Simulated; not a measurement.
# NaTiO2: the effect of Hubbard term

Crystal: NaTiO2.

```
CELL_PARAMETERS angstrom
1.50659 0.86983 5.39905
-1.50659 0.86983 5.39905
0.00000 -1.73966 5.39905
ATOMIC_POSITIONS crystal
Ti 0.50000 0.50000 0.50000
Na 0.00000 0.00000 0.00000
O 0.23620 0.23620 0.23620
O 0.76380 0.76380 0.76380
```

The cell comes from a database or a generator and needn't be the stable form of this composition.

Alike in all runs:

* Program: an electronic-structure code
* Task: band structure
* Functional: LDA
* Potentials or basis: built-in PAW
* Cutoff: 420 eV (not typed: the program's choice for these potentials)
* k mesh: 10 × 10 × 10
* Occupations: fermi-dirac, width 0.05 eV
* Spin: no spin polarisation
* Path: [["G", "L", "B1"], ["B", "Z", "G", "X"], ["Q", "F", "P1", "Z"], ["L", "P"]]
* Points for each segment of the path: 14
* Hubbard projectors: ortho-atomic (the default)
* Double counting: fll (the default)

```csv
Hubbard term,pressure (GPa),largest force (eV/Å)
none,?,?
Ti d U = 1 eV,-9.1,0.19
Ti d U = 2 eV,-8.4,0.17
Ti d U = 3 eV,-7.7,0.14
Ti d U = 4 eV,-7.0,0.12
Ti d U = 5 eV,-6.2,0.09
Ti d U = 6 eV,-5.1,0.06
Ti d U = 8 eV,-2.6,0.05
```

What does the run with Hubbard term none give?

Pressure -9.7 GPa; largest force 0.20 eV/Å.

Worked out: A parabola through the other rows of the pressure, of slope 0.365 GPa per eV there, extrapolates to -9.4 GPa, against the run's -9.7. A parabola through the other rows of the largest force, of slope -0.0354 eV/Å per eV there, extrapolates to 0.23 eV/Å, against the run's 0.20.

Caveats: an odd number of electrons without spin polarisation forces a metal; a magnetic or distorted state may lie lower; the PAW data sets come from PBE, with cores solved anew for the run's functional, which leaves a small shift of forces and pressure; U without spin polarisation on a metal has little footing (some runs).

Wall-clock times with 4 atoms in the input: LDA band structure, 6.6 s; LDA+U band structure (7 runs), 8 to 9.9 s each. They ran on 2 threads of Arm Neoverse V1. Launch command: `dft run input.yaml --threads 2 --pin off --max-ram 5632MiB --backend cpu --events-out ev --progress --plain --runs-dir out`. The times give a sense of scale, and aren't a controlled comparison. The hosts were shared with other jobs. The program was a development build.
